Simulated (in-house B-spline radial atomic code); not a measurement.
# Yb⁴¹⁺: excited configurations

How much energy does it take to promote electrons of Yb⁴¹⁺ to other shells? Each configuration is solved by itself and compared with the reference.

Program: in-house B-spline radial atomic code version 1. Level of theory: Dirac-Hartree-Fock, average of configuration, Fermi nucleus, basis-set limit. These are calculated values, not measurements, unless marked.

## Step 1: Starting point

```
element       : ytterbium (Z = 70)
charge        : +41
electrons     : 29
configuration : [Ar] 3d10 4s1
Hamiltonian   : Dirac-Coulomb
nucleus       : Fermi, rms radius 5.311 fm
```

Outer shells as boxes (Hund's rule):

[Ar] 3d10 4s1
```
[Ar] core
3d [↑↓][↑↓][↑↓][↑↓][↑↓]
4s [↑ ]
```

The boxes draw the filling by Hund's rule, which heavy ions in jj coupling don't follow; these runs average over all states of the configuration.

Settings of the run:

```ini
Z = 70
electrons = 29.0
configuration = [Ar] 3d10 4s1
hamiltonian = dirac
method = hf
spin_polarised = False
nucleus = fermi
rms_radius = 5.3108
mass_number = 174
atomic_mass = 173.938867545
speed_of_light = 137.035999084
```

From the earlier run of the reference: total energy -12986.133909 hartree. Levels, eight at most:

| orbital | occupation | energy (eV) | <r> (bohr) |
| --- | --- | --- | --- |
| 2p1/2 | 2 | -11981.3 | 0.06865 |
| 2p3/2 | 4 | -10927.1 | 0.07606 |
| 3s1/2 | 2 | -4245.71 | 0.2119 |
| 3p1/2 | 2 | -4026.02 | 0.2017 |
| 3p3/2 | 4 | -3788.96 | 0.2144 |
| 3d3/2 | 4 | -3431.32 | 0.1879 |
| 3d5/2 | 6 | -3379.50 | 0.1919 |
| 4s1/2 | 1 | -2036.80 | 0.4247 |

## Step 2: [Ar] 3d10 7d1

The settings differ from step 1 so:

```diff
@@ -2,3 +2,3 @@
 electrons = 29.0
-configuration = [Ar] 3d10 4s1
+configuration = [Ar] 3d10 7d1
 hamiltonian = dirac
```

The program writes no log. Results of the run, from its result record (rounded, main fields):

```text
{
  "status": "converged",
  "iterations": 8,
  "energy [hartree]": {"total": -12930.6773114, "kinetic": 14450.1646823, "nuclear": -29745.1567289, "coulomb": 2582.90637122, "exact_exchange": -218.591635977},
  "breit [hartree]": {"gaunt": 15.06353, "retardation": -1.547756, "frequency_dependence": -0.2444293},
  "qed [hartree]": {"self_energy": 11.25184, "uehling": -1.991027, "wichmann_kroll": 0.0726017},
  "recoil [hartree]": 0.0267444,
  "total_with_corrections [hartree]": -12908.0458139,
  "orbitals [hartree, bohr; first row names the columns]": [
    ["name", "occ", "eps", "<r>"],
    ["1s1/2", 2.0, -2341.2467, 0.019656],
    ["2s1/2", 2.0, -460.70764, 0.082507],
    ["2p1/2", 2.0, -442.23884, 0.068635],
    ["2p3/2", 4.0, -403.47915, 0.076047],
    ["3s1/2", 2.0, -157.62101, 0.21175],
    ["3p1/2", 2.0, -149.6246, 0.20153],
    ["3p3/2", 4.0, -140.89173, 0.21411],
    ["3d3/2", 4.0, -127.80799, 0.18759],
    ["3d5/2", 6.0, -125.89706, 0.19155],
    ["7d3/2", 0.4, -19.44734, 1.5499],
    ["7d5/2", 0.6, -19.347153, 1.5583]
  ],
  "sum_r [bohr^k]": {"-1": 424.9516, "1": 5.783407, "2": 3.603464},
  "energy_minus_base [hartree]": 55.4565976,
  "energy_minus_base_with_corrections [hartree]": 55.3668782
}
```

Wall time 0.42 s (1 thread, shared host).

energy_minus_base is the energy less that of the reference run.

## Step 3: Configuration [Ne] 3s2 3p5 3d10 4s2

The settings differ from step 2 so:

```diff
@@ -2,3 +2,3 @@
 electrons = 29.0
-configuration = [Ar] 3d10 7d1
+configuration = [Ne] 3s2 3p5 3d10 4s2
 hamiltonian = dirac
```

From the record:

```text
{
  "status": "converged",
  "iterations": 8,
  "energy [hartree]": {"total": -12919.3547101, "kinetic": 14446.8928921, "nuclear": -29733.4888263, "coulomb": 2580.90325086, "exact_exchange": -213.662026731},
  "breit [hartree]": {"gaunt": 14.94528, "retardation": -1.527968, "frequency_dependence": -0.2367958},
  "qed [hartree]": {"self_energy": 11.33977, "uehling": -2.007618, "wichmann_kroll": 0.07318321},
  "recoil [hartree]": 0.02694996,
  "total_with_corrections [hartree]": -12896.7419038,
  "orbitals [hartree, bohr; first row names the columns]": [
    ["name", "occ", "eps", "<r>"],
    ["1s1/2", 2.0, -2341.8658, 0.019655],
    ["2s1/2", 2.0, -461.05337, 0.08245],
    ["2p1/2", 2.0, -442.5325, 0.068665],
    ["2p3/2", 4.0, -403.74232, 0.076084],
    ["3s1/2", 2.0, -157.16316, 0.21099],
    ["3p1/2", 1.6667, -149.3743, 0.2009],
    ["3p3/2", 3.3333, -140.6046, 0.21344],
    ["3d3/2", 4.0, -127.52734, 0.18689],
    ["3d5/2", 6.0, -125.60881, 0.19081],
    ["4s1/2", 2.0, -75.256619, 0.42283]
  ],
  "sum_r [bohr^k]": {"-1": 424.7851, "1": 4.852205, "2": 1.231219},
  "energy_minus_base [hartree]": 66.7791989,
  "energy_minus_base_with_corrections [hartree]": 66.6707883
}
```

Run time: 0.35 s. Hardware: 1 thread, shared host.

Radial density 4πr²n(r) and radial functions P(r) = rR(r):

| r (bohr) | 4πr²n | 3p3/2 | 4s1/2 |
| --- | --- | --- | --- |
| 0.00147 | 11.16 | 0.0100 | 0.2093 |
| 0.00211 | 19.00 | 0.0197 | 0.2712 |
| 0.00304 | 31.25 | 0.0386 | 0.3437 |
| 0.00438 | 48.54 | 0.0747 | 0.4195 |
| 0.00630 | 69.37 | 0.1408 | 0.4821 |
| 0.00907 | 88.56 | 0.2581 | 0.5016 |
| 0.0130 | 97.30 | 0.4495 | 0.4328 |
| 0.0188 | 91.27 | 0.7423 | 0.2178 |
| 0.0270 | 83.64 | 1.0993 | -0.1537 |
| 0.0389 | 97.76 | 1.3917 | -0.5901 |
| 0.0559 | 121.8 | 1.3151 | -0.7919 |
| 0.0805 | 110.2 | 0.5165 | -0.3805 |
| 0.116 | 89.62 | -0.9641 | 0.6051 |
| 0.167 | 100.8 | -2.2269 | 1.1484 |
| 0.240 | 66.56 | -2.1784 | 0.1223 |
| 0.345 | 19.47 | -1.0758 | -1.5632 |
| 0.497 | 6.072 | -0.2290 | -1.6446 |
| 0.715 | 0.5982 | -0.0158 | -0.5450 |
| 1.03 | 0.004675 | -0.0002 | -0.0483 |
| 1.48 | 1.127e-06 | 0.0000 | -0.0008 |

On the record's full grid the radial density has clear maxima near r = 0.013, 0.056, 0.17 bohr.

## Step 4: Configuration [Ne] 3s2 3p5 3d10 4s1 7f1

The settings differ from step 3 so:

```diff
@@ -2,3 +2,3 @@
 electrons = 29.0
-configuration = [Ne] 3s2 3p5 3d10 4s2
+configuration = [Ne] 3s2 3p5 3d10 4s1 7f1
 hamiltonian = dirac
```

From the record:

```text
{
  "status": "converged",
  "iterations": 8,
  "energy [hartree]": {"total": -12862.7129594, "kinetic": 14381.0771754, "nuclear": -29561.7002752, "coulomb": 2528.65447281, "exact_exchange": -210.744332352},
  "breit [hartree]": {"gaunt": 14.88674, "retardation": -1.521266, "frequency_dependence": -0.2375205},
  "qed [hartree]": {"self_energy": 11.29141, "uehling": -1.999546, "wichmann_kroll": 0.07289655},
  "recoil [hartree]": 0.02679805,
  "total_with_corrections [hartree]": -12840.1934477,
  "orbitals [hartree, bohr; first row names the columns]": [
    ["name", "occ", "eps", "<r>"],
    ["1s1/2", 2.0, -2344.0073, 0.019655],
    ["2s1/2", 2.0, -462.9283, 0.082445],
    ["2p1/2", 2.0, -444.48515, 0.068649],
    ["2p3/2", 4.0, -405.67264, 0.076065],
    ["3s1/2", 2.0, -158.74525, 0.21105],
    ["3p1/2", 1.6667, -151.03572, 0.20068],
    ["3p3/2", 3.3333, -142.24411, 0.21315],
    ["3d3/2", 4.0, -129.22892, 0.1866],
    ["3d5/2", 6.0, -127.30327, 0.19051],
    ["4s1/2", 1.0, -76.566174, 0.42066],
    ["7f5/2", 0.42857, -18.62454, 1.5463],
    ["7f7/2", 0.57143, -18.591309, 1.5496]
  ],
  "sum_r [bohr^k]": {"-1": 422.3309, "1": 5.97111, "2": 3.737667},
  "energy_minus_base [hartree]": 123.42095,
  "energy_minus_base_with_corrections [hartree]": 123.219244
}
```

Wall time 0.59 s (1 thread, shared host).

## Step 5: Configuration [Ne] 3s2 3p5 3d10 4s1 7d1

The settings differ from step 4 so:

```diff
@@ -2,3 +2,3 @@
 electrons = 29.0
-configuration = [Ne] 3s2 3p5 3d10 4s1 7f1
+configuration = [Ne] 3s2 3p5 3d10 4s1 7d1
 hamiltonian = dirac
```

From the record:

```text
{
  "status": "converged",
  "iterations": 8,
  "energy [hartree]": {"total": -12863.5543034, "kinetic": 14382.0328778, "nuclear": -29563.4021503, "coulomb": 2528.55023033, "exact_exchange": -210.735261236},
  "breit [hartree]": {"gaunt": 14.89057, "retardation": -1.52193, "frequency_dependence": -0.2375228},
  "qed [hartree]": {"self_energy": 11.29142, "uehling": -1.999529, "wichmann_kroll": 0.07289593},
  "recoil [hartree]": 0.02679464,
  "total_with_corrections [hartree]": -12841.0316118,
  "orbitals [hartree, bohr; first row names the columns]": [
    ["name", "occ", "eps", "<r>"],
    ["1s1/2", 2.0, -2343.9823, 0.019655],
    ["2s1/2", 2.0, -462.92007, 0.082448],
    ["2p1/2", 2.0, -444.4726, 0.068651],
    ["2p3/2", 4.0, -405.66258, 0.076067],
    ["3s1/2", 2.0, -158.75981, 0.21106],
    ["3p1/2", 1.6667, -151.04889, 0.20069],
    ["3p3/2", 3.3333, -142.25791, 0.21316],
    ["3d3/2", 4.0, -129.24064, 0.1866],
    ["3d5/2", 6.0, -127.31545, 0.19051],
    ["4s1/2", 1.0, -76.576189, 0.42064],
    ["7d3/2", 0.4, -19.507537, 1.5452],
    ["7d5/2", 0.6, -19.406524, 1.5537]
  ],
  "sum_r [bohr^k]": {"-1": 422.3552, "1": 5.973282, "2": 3.72697},
  "energy_minus_base [hartree]": 122.579606,
  "energy_minus_base_with_corrections [hartree]": 122.38108
}
```

Wall time 0.48 s (1 thread, shared host).

## Step 6: Configuration [Ar] 3d9 4s1 8g1

The settings differ from step 5 so:

```diff
@@ -2,3 +2,3 @@
 electrons = 29.0
-configuration = [Ne] 3s2 3p5 3d10 4s1 7d1
+configuration = [Ar] 3d9 4s1 8g1
 hamiltonian = dirac
```

From the record:

```text
{
  "status": "converged",
  "iterations": 8,
  "energy [hartree]": {"total": -12875.2241458, "kinetic": 14403.922441, "nuclear": -29584.946137, "coulomb": 2517.24697533, "exact_exchange": -211.447425099},
  "breit [hartree]": {"gaunt": 15.00196, "retardation": -1.538342, "frequency_dependence": -0.2439665},
  "qed [hartree]": {"self_energy": 11.30693, "uehling": -2.000264, "wichmann_kroll": 0.07293062},
  "recoil [hartree]": 0.02687389,
  "total_with_corrections [hartree]": -12852.5980222,
  "orbitals [hartree, bohr; first row names the columns]": [
    ["name", "occ", "eps", "<r>"],
    ["1s1/2", 2.0, -2343.9133, 0.019657],
    ["2s1/2", 2.0, -463.45626, 0.082456],
    ["2p1/2", 2.0, -444.96744, 0.068598],
    ["2p3/2", 4.0, -406.18876, 0.075993],
    ["3s1/2", 2.0, -159.37135, 0.21083],
    ["3p1/2", 2.0, -151.35032, 0.20059],
    ["3p3/2", 4.0, -142.52576, 0.21307],
    ["3d3/2", 3.6, -129.8039, 0.18631],
    ["3d5/2", 5.4, -127.86637, 0.19022],
    ["4s1/2", 1.0, -76.786572, 0.4203],
    ["8g7/2", 0.44444, -13.894977, 2.0259],
    ["8g9/2", 0.55556, -13.886233, 2.0274]
  ],
  "sum_r [bohr^k]": {"-1": 422.663, "1": 6.465472, "2": 5.678218},
  "energy_minus_base [hartree]": 110.909763,
  "energy_minus_base_with_corrections [hartree]": 110.81467
}
```

Run time: 0.61 s. Hardware: 1 thread, shared host.

## Step 7: The excitation energies

| net move | configuration | energy above the reference (eV) | with Breit, QED, recoil (eV) | largest <r> (bohr) |
| --- | --- | --- | --- | --- |
| 4s → 7d | [Ar] 3d10 7d1 | 1509.05 | 1506.61 | 1.56 |
| 3p → 4s | [Ne] 3s2 3p5 3d10 4s2 | 1817.15 | 1814.20 | 0.423 |
| 3d → 8g | [Ar] 3d9 4s1 8g1 | 3018.01 | 3015.42 | 2.03 |
| 3p → 7d | [Ne] 3s2 3p5 3d10 4s1 7d1 | 3335.56 | 3330.16 | 1.55 |
| 3p → 7f | [Ne] 3s2 3p5 3d10 4s1 7f1 | 3358.46 | 3352.97 | 1.55 |

Quantum defects of the promoted electron, δ = n − ζ/√(−2ε) with ζ = 42 and ε its orbital energy in hartree:

| promotion | δ |
| --- | --- |
| 4s → 7d | 0.255 |
| 3d → 8g | 0.031 |
| 3p → 7d | 0.265 |
| 3p → 7f | 0.115 |

**Reading.** The lowest of them is 4s → 7d at 1509.05 eV and the highest 3p → 7f at 3358.46 eV. 3 of them lie more than 2 % above the ionisation threshold that Koopmans' theorem gives (2036.80 eV), where such states can decay by emitting an electron. These are averages over configurations, without correlation, not spectroscopic levels.
